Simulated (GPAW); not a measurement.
# Al3Pd in GPAW: the effect of target pressure

Crystal: Al3Pd.

```xyz
4
Lattice="3.9469 0.0000 0.0000 0.0000 3.9469 0.0000 0.0000 0.0000 3.9469" Properties=species:S:1:pos:R:3 pbc="T T T"
Pd    0.0000    0.0000    0.0000
Al    1.9735    1.9735    0.0000
Al    1.9735    0.0000    1.9735
Al    0.0000    1.9735    1.9735
```

The cell comes from a database or a generator and needn't be the stable form of this composition.

Alike in all runs:

```yaml
Program: GPAW 26.7.0
Task: relaxation of cell and atoms
Functional: PBEsol
Potentials_or_basis: PAW data sets generated in the run's folder for this functional
Cutoff: 600 eV
Basis: pw
k_mesh: 7 × 7 × 7
Occupations: fermi-dirac, width 0.05 eV
Spin: no spin polarisation
```

Each run relaxes the cell or the atoms first.

```csv
target pressure,target pressure,relaxed volume (Å³/atom)
0 GPa,-,?
2 GPa,2 GPa,14.91
5 GPa,5 GPa,14.59
10 GPa,10 GPa,14.12
20 GPa,20 GPa,13.34
30 GPa,30 GPa,12.73
```

Task: What does the run with target pressure 0 GPa give?

Result: Relaxed volume 15.17 Å³/atom.

Worked out: In Murnaghan's law V^(-B') rises as a straight line in P. The other rows fit best with B' = 3.5, V0 = 15.14 Å³/atom and B0 = 125 GPa, which gives 15.14 Å³/atom at 0 GPa, against the run's 15.17.

Caveats: the real-space grid changes only in steps as the cell moves; the volume moved by over 15 % at a fixed basis, so the end points are rough (some runs).

Cost: 6 timed runs behind this (PBEsol cell relaxation; inputs of 4 atoms) took 54 to 87 s of wall time each (median 73 s), on one thread of Arm Neoverse V2. The hosts were shared with other jobs, which can slow a run.
